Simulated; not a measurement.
# InPPd5: a trial structure relaxed, part 3 of 3

Aim: relax InPPd5 from this start, structure listed in a database for this formula (P4/mmm, No. 123), and see where it ends.

DFT PBEsol, scalar-relativistic, plane waves, PAW. The steps go on from the part before.

### Step 4. Full relaxation

Input file input.yaml:

```yaml
crystal:
  lattice:
    - [3.9198531248, 0.0, 0.0]
    - [0.0, 3.9198531248, 0.0]
    - [0.0, 0.0, 6.9194257056]
  atoms:
    - { symbol: In, position: [0.5, 0.5, 0.0] }
    - { symbol: P, position: [0.0, 0.0, 0.5] }
    - { symbol: Pd, position: [0.0, 0.5, 0.2990025533] }
    - { symbol: Pd, position: [0.0, 0.5, 0.7009974467] }
    - { symbol: Pd, position: [0.5, 0.0, 0.2990025533] }
    - { symbol: Pd, position: [0.5, 0.0, 0.7009974467] }
    - { symbol: Pd, position: [0.0, 0.0, 0.0] }
basis:
  ecutwfc: 420
kpoints:
  mp_grid: { grid: [10, 10, 6] }
hamiltonian:
  xc: pbesol
scf:
  occupations: { method: gaussian, width: 0.1 }
output:
  forces: true
  stress: true
  eigenvalues: true
relax:
  adjacent_minimum: "off"
  f_tol: 0.01
  max_steps: 80
  cell: { stress_tol: 0.05 }
```

Started as:

```sh
$ dft run input.yaml --threads 1 --pin off --max-ram 2560MiB --backend cpu --events-out ev --progress --plain --runs-dir out
```

Output:

```text
Warning: RAYON_NUM_THREADS=1 ignored (pool sized by the plan → 1); use --threads N
Engine: dft, aarch64-unknown-linux-gnu
Pseudopotentials: kind: paw
Pseudopotential: In, paw, valence charge 13, recommended cutoff 420 eV (normal), In.paw
Pseudopotential: P, paw, valence charge 5, recommended cutoff 420 eV (normal), P.paw
Pseudopotential: Pd, paw, valence charge 18, recommended cutoff 420 eV (normal), Pd.paw
Functional definition: PBEsol
  exchange = pbesol_x
  correlation = pbesol_c
Crystal: 7 atoms, lattice volume = 106.319 Å³
Basis set: ecut = 420 eV, 2111 PW (Γ), exchange–correlation on 54×54×96 points (8 copies of the dense FFT grid, shifted against one another)
Bands: 65, of which v1, the nominal top of the filled ones, is band 54 counted from 1 (53 counted from 0)
Symmetry: 16 space group operations
Space group: P4/mmm (ITA 123), of the structure as read, at distance tolerance 4.7e-5 Å
k-points: 84 of 600
Non-local potential: In, projectors of the file, l = 0: 2, l = 1: 2, l = 2: 2, l = 3: 2
Non-local potential: P, projectors of the file, l = 0: 2, l = 1: 2, l = 2: 2
Non-local potential: Pd, projectors of the file, l = 0: 2, l = 1: 2, l = 2: 2, l = 3: 1
PAW form: soft (Blöchl's): semilocal exchange-correlation on the pseudo side does not see the compensation charge
PAW frozen core: In, regenerated for the run's functional, and the local potential with it (the file was generated under x = pbe(κ = 0.804, μ = 0.2195149727645171), c = pbe(β = 0.06672455060314922))
PAW frozen core: P, regenerated for the run's functional, and the local potential with it (the file was generated under x = pbe(κ = 0.804, μ = 0.2195149727645171), c = pbe(β = 0.06672455060314922))
PAW frozen core: Pd, regenerated for the run's functional, and the local potential with it (the file was generated under x = pbe(κ = 0.804, μ = 0.2195149727645171), c = pbe(β = 0.06672455060314922))
PAW one-centre angular grid: In, 590 points (default); XC on 64 Gauss nodes
PAW one-centre angular grid: P, 110 points (default); XC on 64 Gauss nodes
PAW one-centre angular grid: Pd, 590 points (default); XC on 64 Gauss nodes
Initial density: superposition of atomic densities (neutral atoms: chi_scale 0, normalization atom), corrected by the library's trained network
Initial wavefunctions: pseudopotential atomic-orbital guess
Functional: x = pbesol(κ = 0.804, μ = 0.12345679012345678), c = pbesol(β = 0.046)
SCF iter   1: F=—  HF=-40802.966120 eV  |F-HF|=—  |Δ(HF+E_count)|=         —  Δρ=1.20e-2  dr2=1.58e-1  ethr=1.77e-3  ⟨swp⟩=6.0  Hψ=20727  notcnv=0  defer=50
preconditioner: auto → Kerker (q_TF=auto, 2.735 Å⁻¹)  [metal: Δε(μ)=0.089 eV  Ē_g=10.129 eV  σ=0.100 eV  W_gap=0.41  n_scr=38 (ndim 8)  ℏωp=29.7 eV  f_vac=0.006  D(μ)=0.81/eV (n_scr^D=2)]
SCF iter   2: F=—  HF=-40802.934211 eV  |F-HF|=—  |Δ(HF+E_count)|=   3.19e-2  Δρ=4.89e-3  dr2=3.02e-2  ethr=1.46e-4  ⟨swp⟩=2.2  Hψ=8507  notcnv=0  defer=104
SCF iter   3: F=—  HF=-40802.927090 eV  |F-HF|=—  |Δ(HF+E_count)|=   7.12e-3  Δρ=1.00e-3  dr2=1.86e-3  ethr=2.80e-5  ⟨swp⟩=2.0  Hψ=6870  notcnv=0  defer=104
SCF iter   4: F=—  HF=-40802.926719 eV  |F-HF|=—  |Δ(HF+E_count)|=   3.71e-4  Δρ=2.42e-4  dr2=1.95e-4  ethr=1.72e-6  ⟨swp⟩=2.2  Hψ=6889  notcnv=0  defer=104
SCF iter   5: F=—  HF=-40802.926684 eV  |F-HF|=—  |Δ(HF+E_count)|=   3.52e-5  Δρ=8.23e-5  dr2=8.69e-6  ethr=1.81e-7  ⟨swp⟩=2.0  Hψ=6839  notcnv=0  defer=104
SCF iter   6: F=—  HF=-40802.926689 eV  |F-HF|=—  |Δ(HF+E_count)|=   5.29e-6  Δρ=3.10e-5  dr2=1.33e-6  ethr=8.04e-9  ⟨swp⟩=2.0  Hψ=8223  notcnv=0  defer=104
SCF iter   7: F=-40802.926689 eV  HF=-40802.926689 eV  |F-HF|=3.63e-8  |Δ(HF+E_count)|=   4.30e-8  Δρ=7.14e-6  dr2=7.96e-8  ethr=9.26e-11  ⟨swp⟩=9.3  Hψ=26019  notcnv=0
SCF 1 converged in 7 iterations: F = -40802.926689 eV  dr2 = 7.96e-8
relax step   1: F+E_penalty+E_count = -40802.92668901 eV  Δ(F+E_penalty+E_count) = +0.000e0 eV  max|allowed force component| = 8.082e-4 eV/Å  Δτ_max = 0.0000 Å  P = -0.084 GPa  Ω = 106.319 Å³  (7 SCF iters, dr2 threshold 1.00e-7 eV, accepted)
Crystal: 7 atoms, lattice volume = 106.183 Å³
Basis set: ecut = 420 eV, 2103 PW (Γ), exchange–correlation on 54×54×96 points (8 copies of the dense FFT grid, shifted against one another)
Initial density: handed on by an earlier stage of this run
Initial wavefunctions: those handed on with the density
iter 1 solved again at ethr=2.89e-7 eV; its pass at ethr=3.10e-3 eV (dr2=3.12e-4 eV) is discarded
SCF iter   1: F=—  HF=-40802.927064 eV  |F-HF|=—  |Δ(HF+E_count)|=         —  Δρ=4.47e-4  dr2=1.73e-4  ethr=2.89e-7  ⟨swp⟩=3.0  Hψ=23333  notcnv=0
preconditioner: auto → Kerker (q_TF=auto, 2.736 Å⁻¹)  [metal: Δε(μ)=0.011 eV  Ē_g=10.160 eV  σ=0.100 eV  W_gap=0.06  n_scr=38 (ndim 8)  ℏωp=29.7 eV  f_vac=0.005  D(μ)=0.82/eV (n_scr^D=2)]
SCF iter   2: F=—  HF=-40802.927046 eV  |F-HF|=—  |Δ(HF+E_count)|=   1.87e-5  Δρ=2.50e-4  dr2=5.61e-5  ethr=1.60e-7  ⟨swp⟩=1.0  Hψ=5462  notcnv=0
SCF iter   3: F=—  HF=-40802.927031 eV  |F-HF|=—  |Δ(HF+E_count)|=   1.47e-5  Δρ=3.78e-5  dr2=3.69e-6  ethr=5.20e-8  ⟨swp⟩=2.1  Hψ=7538  notcnv=0
SCF iter   4: F=—  HF=-40802.927030 eV  |F-HF|=—  |Δ(HF+E_count)|=   6.88e-7  Δρ=1.42e-5  dr2=7.21e-7  ethr=3.42e-9  ⟨swp⟩=1.6  Hψ=5956  notcnv=0
iter 5 did not close the SCF: its close was put off for the readings that it lacked (scf_convergence_deferred on its scf_iter line)
SCF iter   5: F=-40802.927030 eV  HF=-40802.927030 eV  |F-HF|=7.46e-8  |Δ(HF+E_count)|=   1.61e-7  Δρ=5.07e-6  dr2=8.59e-8  ethr=6.68e-10  ⟨swp⟩=2.1  Hψ=7413  notcnv=0
SCF iter   6: F=-40802.927030 eV  HF=-40802.927030 eV  |F-HF|=4.54e-9  |Δ(HF+E_count)|=   1.71e-8  Δρ=1.71e-6  dr2=6.28e-9  ethr=7.95e-11  ⟨swp⟩=4.0  Hψ=18869  notcnv=0
SCF 2 converged in 6 iterations: F = -40802.927030 eV  dr2 = 6.28e-9
relax step   2: F+E_penalty+E_count = -40802.92703012 eV  Δ(F+E_penalty+E_count) = -3.411e-4 eV  max|allowed force component| = 2.212e-3 eV/Å  Δτ_max = 0.0015 Å  P = +0.128 GPa  Ω = 106.183 Å³  energy of the carried Pulay correction = +4.662e-5 eV  (6 SCF iters, dr2 threshold 4.82e-7 eV, accepted)
Crystal: 7 atoms, lattice volume = 106.262 Å³
iter 1 solved again at ethr=3.83e-8 eV; its pass at ethr=3.10e-3 eV (dr2=4.13e-5 eV) is discarded
SCF iter   1: F=—  HF=-40802.927093 eV  |F-HF|=—  |Δ(HF+E_count)|=         —  Δρ=1.70e-4  dr2=3.38e-5  ethr=3.83e-8  ⟨swp⟩=3.0  Hψ=22464  notcnv=0
preconditioner: auto → Kerker (q_TF=auto, 2.736 Å⁻¹)  [metal: Δε(μ)=0.013 eV  Ē_g=10.155 eV  σ=0.100 eV  W_gap=0.07  n_scr=38 (ndim 8)  ℏωp=29.7 eV  f_vac=0.005  D(μ)=0.82/eV (n_scr^D=2)]
SCF iter   2: F=—  HF=-40802.927097 eV  |F-HF|=—  |Δ(HF+E_count)|=   4.62e-6  Δρ=9.33e-5  dr2=1.05e-5  ethr=3.13e-8  ⟨swp⟩=1.0  Hψ=5462  notcnv=0
SCF iter   3: F=—  HF=-40802.927094 eV  |F-HF|=—  |Δ(HF+E_count)|=   2.71e-6  Δρ=1.74e-5  dr2=8.55e-7  ethr=9.72e-9  ⟨swp⟩=2.3  Hψ=7332  notcnv=0
iter 4 did not close the SCF: its close was put off for the readings that it lacked (scf_convergence_deferred on its scf_iter line)
SCF iter   4: F=-40802.927094 eV  HF=-40802.927094 eV  |F-HF|=1.21e-7  |Δ(HF+E_count)|=   1.82e-7  Δρ=6.16e-6  dr2=1.40e-7  ethr=7.92e-10  ⟨swp⟩=2.0  Hψ=6916  notcnv=0
iter 5 did not close the SCF: its close was put off for the readings that it lacked (scf_convergence_deferred on its scf_iter line)
SCF iter   5: F=-40802.927094 eV  HF=-40802.927094 eV  |F-HF|=1.09e-8  |Δ(HF+E_count)|=   3.04e-8  Δρ=2.02e-6  dr2=1.28e-8  ethr=1.30e-10  ⟨swp⟩=2.2  Hψ=7679  notcnv=0
SCF iter   6: F=-40802.927094 eV  HF=-40802.927094 eV  |F-HF|=9.90e-10  |Δ(HF+E_count)|=   2.43e-9  Δρ=6.81e-7  dr2=1.29e-9  ethr=1.18e-11  ⟨swp⟩=2.9  Hψ=17522  notcnv=0
SCF 3 converged in 6 iterations: F = -40802.927094 eV  dr2 = 1.29e-9
relax step   3: F+E_penalty+E_count = -40802.92709423 eV  Δ(F+E_penalty+E_count) = -6.411e-5 eV  max|allowed force component| = 1.937e-3 eV/Å  Δτ_max = 0.0005 Å  P = -0.002 GPa  Ω = 106.262 Å³  energy of the carried Pulay correction = +1.848e-5 eV  (6 SCF iters, dr2 threshold 1.90e-7 eV, accepted)
Initial wavefunctions: pseudopotential atomic-orbital guess (no wavefunctions were taken with the density)
iter 1 solved again at ethr=9.61e-8 eV; its pass at ethr=3.10e-3 eV (dr2=1.04e-4 eV) is discarded
SCF iter   1: F=—  HF=-40802.927070 eV  |F-HF|=—  |Δ(HF+E_count)|=         —  Δρ=2.37e-5  dr2=1.64e-8  ethr=9.61e-8  ⟨swp⟩=3.1  Hψ=35099  notcnv=0
eigensolver tolerance schedule: the retry pair's looser diagonalisation over-reported the residual by 6332.52 of it (diagonalisation noise at 0.24 of the residual, at the tolerance the schedule requests for it); recorded, not acted on — ethr = c·dr2/N_el stays at c = 1.0e-1
preconditioner: auto → Kerker (q_TF=auto, 2.736 Å⁻¹)  [metal: Δε(μ)=0.012 eV  Ē_g=10.155 eV  σ=0.100 eV  W_gap=0.07  n_scr=38 (ndim 8)  ℏωp=29.7 eV  f_vac=0.005  D(μ)=0.82/eV (n_scr^D=2)]
SCF iter   2: F=—  HF=-40802.927083 eV  |F-HF|=—  |Δ(HF+E_count)|=   1.31e-5  Δρ=1.20e-5  dr2=4.63e-9  ethr=1.52e-11  ⟨swp⟩=3.0  Hψ=11620  notcnv=0
SCF iter   3: F=—  HF=-40802.927083 eV  |F-HF|=—  |Δ(HF+E_count)|=   1.34e-7  Δρ=7.22e-7  dr2=3.07e-10  ethr=4.29e-12  ⟨swp⟩=1.0  Hψ=5461  notcnv=0
SCF iter   4: F=—  HF=-40802.927083 eV  |F-HF|=—  |Δ(HF+E_count)|=  2.55e-10  Δρ=2.22e-7  dr2=1.28e-10  ethr=1.00e-12  ⟨swp⟩=1.0  Hψ=5460  notcnv=0
iter 5 did not close the SCF: its close was put off for the readings that it lacked (scf_convergence_deferred on its scf_iter line)
SCF iter   5: F=-40802.927083 eV  HF=-40802.927083 eV  |F-HF|=7.28e-12  |Δ(HF+E_count)|=  2.18e-11  Δρ=7.93e-8  dr2=2.10e-11  ethr=1.00e-12  ⟨swp⟩=1.0  Hψ=5461  notcnv=0
iter 6 did not close the SCF: its close was put off for the readings that it lacked (scf_convergence_deferred on its scf_iter line)
SCF iter   6: F=-40802.927083 eV  HF=-40802.927083 eV  |F-HF|=0.00e0  |Δ(HF+E_count)|=  7.28e-12  Δρ=5.38e-8  dr2=1.51e-12  ethr=1.00e-12  ⟨swp⟩=1.0  Hψ=5461  notcnv=0
iter 7 did not close the SCF: its close was put off for the readings that it lacked (scf_convergence_deferred on its scf_iter line)
SCF iter   7: F=-40802.927083 eV  HF=-40802.927083 eV  |F-HF|=0.00e0  |Δ(HF+E_count)|=    0.00e0  Δρ=1.30e-8  dr2=9.28e-14  ethr=1.00e-12  ⟨swp⟩=1.0  Hψ=5463  notcnv=0
iter 8 did not close the SCF: its close was put off for the readings that it lacked (scf_convergence_deferred on its scf_iter line)
SCF iter   8: F=-40802.927083 eV  HF=-40802.927083 eV  |F-HF|=7.28e-12  |Δ(HF+E_count)|=  7.28e-12  Δρ=2.91e-9  dr2=5.01e-15  ethr=1.00e-12  ⟨swp⟩=1.0  Hψ=5463  notcnv=0
SCF iter   9: F=-40802.927083 eV  HF=-40802.927083 eV  |F-HF|=0.00e0  |Δ(HF+E_count)|=  7.28e-12  Δρ=6.55e-10  dr2=5.21e-16  ethr=1.00e-12  ⟨swp⟩=3.3  Hψ=14464  notcnv=0
SCF 4 converged in 9 iterations: F = -40802.927083 eV  dr2 = 5.21e-16
relax step   4: F+E_penalty+E_count = -40802.92708298 eV  Δ(F+E_penalty+E_count) = +1.125e-5 eV  max|allowed force component| = 1.920e-3 eV/Å  Δτ_max = 0.0000 Å  P = -0.002 GPa  Ω = 106.262 Å³  stress off target by 4.44e-3 GPa  SCF on the basis re-selected at this cell (its energy is not comparable with the rows above)  (9 SCF iters)
basis re-selected at this cell: Δ(F+E_penalty+E_count) = +1.125e-5 eV, ΔP = +0.000 GPa vs the last step (what re-selecting the basis moved, of the pressure what is left beyond the Pulay correction that the steps carried, after the strain that the cell walked since its last selection, with what the two solves' SCF thresholds leave and, on support functions, any second-order correction that the steps lacked; it is no measure of the basis error at this ecutwfc). This SCF's stress stands 4.44e-3 GPa from its target on what of the cell is left free (relax.cell.stress_tol is 5.00e-2 GPa) and its largest allowed force component is 1.92e-3 eV/Å (relax.f_tol is 1.00e-2 eV/Å): within both
SCF converged after 9 iterations
Free energy (F): -40802.927083 eV
Harris-Foulkes:  -40802.927083 eV  (|F-HF|=0.00e0)
Internal energy: -40802.922973 eV  (E = F + TS)
E sigma→0 (E₀):  -40802.925028 eV
Entropy (-TS):   -0.004110 eV (-0.587 meV/atom)
Fermi energy:    18.168956 eV
--- Per-component energies (eV) ---
  E_band       = -754.683376
  E_kinetic    = 2893.407271
  E_local      = -10852.264622  (includes V_loc(G=0)·N_el)
  E_nonlocal   = 1497.854760
  E_hartree    = 4446.501781
  E_xc         = -1118.131249
  E_vxc        = -1223.599940  (∫ρ·V_xc dr)
  E_paw        = -23065.345020  (= ΣΔE_a)
  E_vpaw       = -1963.085455  (= ΣTr[D̂ρ^β])
  E_aug_tail   = 0.001048  (compensation charges beyond the density's cutoff)
  E_ewald      = -14606.741561
  E_core_change = 1.794619  (= ΣΔE_core)
  E_smearing   = -0.004110  (= −TS)
  E_closure    = 0.000000  (closes the sum)
  Σ components = -40802.927083   (vs F -40802.927083, Δ=0.00e0)
--- Forces (eV/Å), atoms counted from 1 ---
  atom   1  In    -0.00000000     0.00000000     0.00000000
  atom   2  P     -0.00000000     0.00000000     0.00000000
  atom   3  Pd     0.00000000     0.00000000    -0.00192016
  atom   4  Pd    -0.00000000    -0.00000000     0.00192016
  atom   5  Pd    -0.00000000     0.00000000    -0.00192016
  atom   6  Pd     0.00000000    -0.00000000     0.00192016
  atom   7  Pd     0.00000000     0.00000000     0.00000000
  max |Σ_I F_I| component: 9.54e-18 eV/Å
--- Stress (GPa, compression-positive) ---
       -0.004441       0.000000       0.000000
        0.000000      -0.004441      -0.000000
        0.000000      -0.000000       0.001833
  P = ⅓ Tr σ = -0.0023 GPa (-0.023 kbar)
--- Band table (eV; the first three rows and the last of 84) ---
  k-point 0: bands = ["-66.5145", "-66.5057", "-66.4807", "-66.4723", "-66.0651", "-32.4258", "-32.4258", "-32.4101", "-32.4101", "-32.3449", "-32.3007", "-32.2479", "-32.1988", "-32.1081", "-32.1081", "-32.0992", "-32.0992", "-31.8626", "-31.8626", "-31.7681", "3.8406", "3.8715", "3.8940", "3.9242", "3.9242", "5.5109", "9.8283", "10.5969", "12.0023", "12.0023", "13.0460", "13.0665", "13.0895", "13.4291", "13.5093", "13.7596", "13.9492", "13.9492", "15.2478", "15.2478", "15.8185", "15.8348", "15.8747", "15.9533", "16.1635", "16.1635", "16.5892", "16.6390", "16.7161", "16.7161", "16.8332", "17.6489", "17.6898", "17.7980", "17.7980", "20.6366", "21.3076", "22.7749", "22.7749", "23.6080", "23.9044", "23.9044", "24.4520", "26.2322", "27.3283"]
  k-point 1: bands = ["-66.5144", "-66.5058", "-66.4807", "-66.4723", "-66.0651", "-32.4250", "-32.4250", "-32.4108", "-32.4108", "-32.3471", "-32.3006", "-32.2452", "-32.1989", "-32.1081", "-32.1081", "-32.0992", "-32.0992", "-31.8625", "-31.8625", "-31.7686", "3.8410", "3.8715", "3.8941", "3.9241", "3.9241", "5.5271", "9.7088", "10.6605", "11.9949", "11.9949", "12.9337", "13.0758", "13.1294", "13.4161", "13.6420", "13.8448", "14.0285", "14.0285", "15.2965", "15.2965", "15.5375", "15.7394", "15.8237", "15.9769", "15.9769", "16.2104", "16.4600", "16.4600", "16.5770", "16.6595", "17.0401", "17.6490", "17.6897", "18.2776", "18.2776", "20.2067", "21.5925", "22.2073", "22.2073", "23.6146", "24.4034", "24.4456", "24.4456", "26.2197", "26.9435"]
  k-point 2: bands = ["-66.5143", "-66.5059", "-66.4806", "-66.4723", "-66.0651", "-32.4232", "-32.4232", "-32.4127", "-32.4127", "-32.3512", "-32.3002", "-32.2399", "-32.1993", "-32.1081", "-32.1081", "-32.0993", "-32.0993", "-31.8625", "-31.8625", "-31.7697", "3.8418", "3.8715", "3.8945", "3.9237", "3.9237", "5.5605", "9.5053", "10.7684", "11.9806", "11.9806", "12.7326", "13.0968", "13.2333", "13.3880", "13.8115", "14.0929", "14.2358", "14.2358", "15.0120", "15.3840", "15.3840", "15.5593", "15.5593", "15.8340", "15.8722", "16.2133", "16.2133", "16.3718", "16.5726", "16.6657", "17.3216", "17.6493", "17.6894", "19.1248", "19.1248", "19.5986", "21.2951", "21.2951", "21.9210", "23.6277", "24.2729", "25.2885", "25.2885", "26.1989", "26.6306"]
  k-point 83: bands = ["-66.4973", "-66.4973", "-66.4889", "-66.4889", "-66.0653", "-32.5200", "-32.4968", "-32.3215", "-32.3215", "-32.2788", "-32.2689", "-32.2517", "-32.2411", "-32.2278", "-32.2278", "-32.0300", "-32.0220", "-31.8593", "-31.8593", "-31.7700", "3.8256", "3.8934", "3.8934", "3.9685", "4.0348", "6.3782", "11.3283", "11.5957", "11.5957", "13.1370", "13.1617", "13.4641", "13.4641", "13.9286", "13.9427", "13.9427", "14.7233", "14.7233", "14.7723", "15.2533", "15.2614", "15.2661", "15.2661", "15.3570", "15.3570", "15.4608", "15.4608", "16.0115", "16.0422", "16.6020", "16.6289", "16.7891", "16.8813", "18.3905", "18.4230", "18.4230", "18.6254", "18.6254", "22.6851", "23.7330", "24.0064", "24.5976", "24.5976", "25.1695", "25.1695"]
--- Relaxed structure (3 steps of the walk, 3 accepted, 1 SCFs on fresh bases) ---
  F+E_penalty+E_count = -40802.92708298 eV   max|allowed force component| = 1.920e-3 eV/Å   (the final SCF, on the basis selected at the relaxed cell)
  cell:  # Å, volume = 106.2623 Å³
    - [3.9233014132433803, -2.7887641204393044e-34, -1.2151043667628397e-33]
    - [-1.9919743717423603e-34, 3.9233014132433803, -6.399217669222333e-34]
    - [-2.2504220616678343e-33, -1.1296063864231123e-33, 6.903601270044874]
  atoms:
    - { symbol: In, position: [0.5, 0.5, -6.715269354598372e-21] }
    - { symbol: P, position: [1.415032924129251e-34, 1.7547395300188357e-35, 0.5] }
    - { symbol: Pd, position: [5.974339743611002e-35, 0.5, 0.29886121593642834] }
    - { symbol: Pd, position: [1.027345159215714e-34, 0.5, 0.7011387840635717] }
    - { symbol: Pd, position: [0.5, -2.5539685503321e-35, 0.29886121593642834] }
    - { symbol: Pd, position: [0.5, -2.553968550332102e-35, 0.7011387840635717] }
    - { symbol: Pd, position: [-2.684477302877253e-34, 3.3189253141996877e-35, -6.715269354598372e-21] }
```

It took 2.6 min on 1 thread of Arm Neoverse V1, shared host; peak memory 0.66 GiB.

Relaxation path:

```csv
step,energy from step 1 (eV/cell),largest force component (eV/Å),pressure (GPa),volume (Å³)
1,0.0000,0.0008,-0.08,106.32
2,-0.0003,0.0022,0.13,106.18
3,-0.0004,0.0019,0.00,106.26
4,-0.0004,0.0019,0.00,106.26
```

Step 1 is the start. Step 4 repeats the geometry before it on a plane-wave basis chosen anew for that cell, so its energy need not be comparable with the rows above.

|  | before | after | change |
| --- | --- | --- | --- |
| a (Å) | 3.920 | 3.923 | +0.1 % |
| b (Å) | 3.920 | 3.923 | +0.1 % |
| c (Å) | 6.919 | 6.904 | -0.2 % |
| volume (Å³/atom) | 15.19 | 15.18 | -0.1 % |
| shortest distance (Å) | 2.403 | 2.403 | 0.0 % |
| space group (0.01 Å) | P4/mmm | P4/mmm | same |

Forces and stress were held to the start's 16 operations: a distortion of lower symmetry was not tested.

### Step 5. Results

This closing draws on all 3 parts. Changes of volume or cell count from the first structure of part 1.

Formation energies count from the elements, computed with the same settings in runs not shown here.

```
                          quantity                                                                      value
                              cell  a = 3.923 Å, b = 3.923 Å, c = 6.904 Å, α = 90.00°, β = 90.00°, γ = 90.00°
                       space group                                                           P4/mmm (No. 123)
                            volume                                                              15.18 Å³/atom
                   gap on the mesh                                                               none (metal)
formation energy from the elements                                                             -0.604 eV/atom
```

What this shows: The space group stayed P4/mmm, and from the first guess the volume went from 15.56 to 15.18 Å³/atom. With -0.60 eV/atom it lies under the elements, which doesn't yet make it stable against other compounds of them.
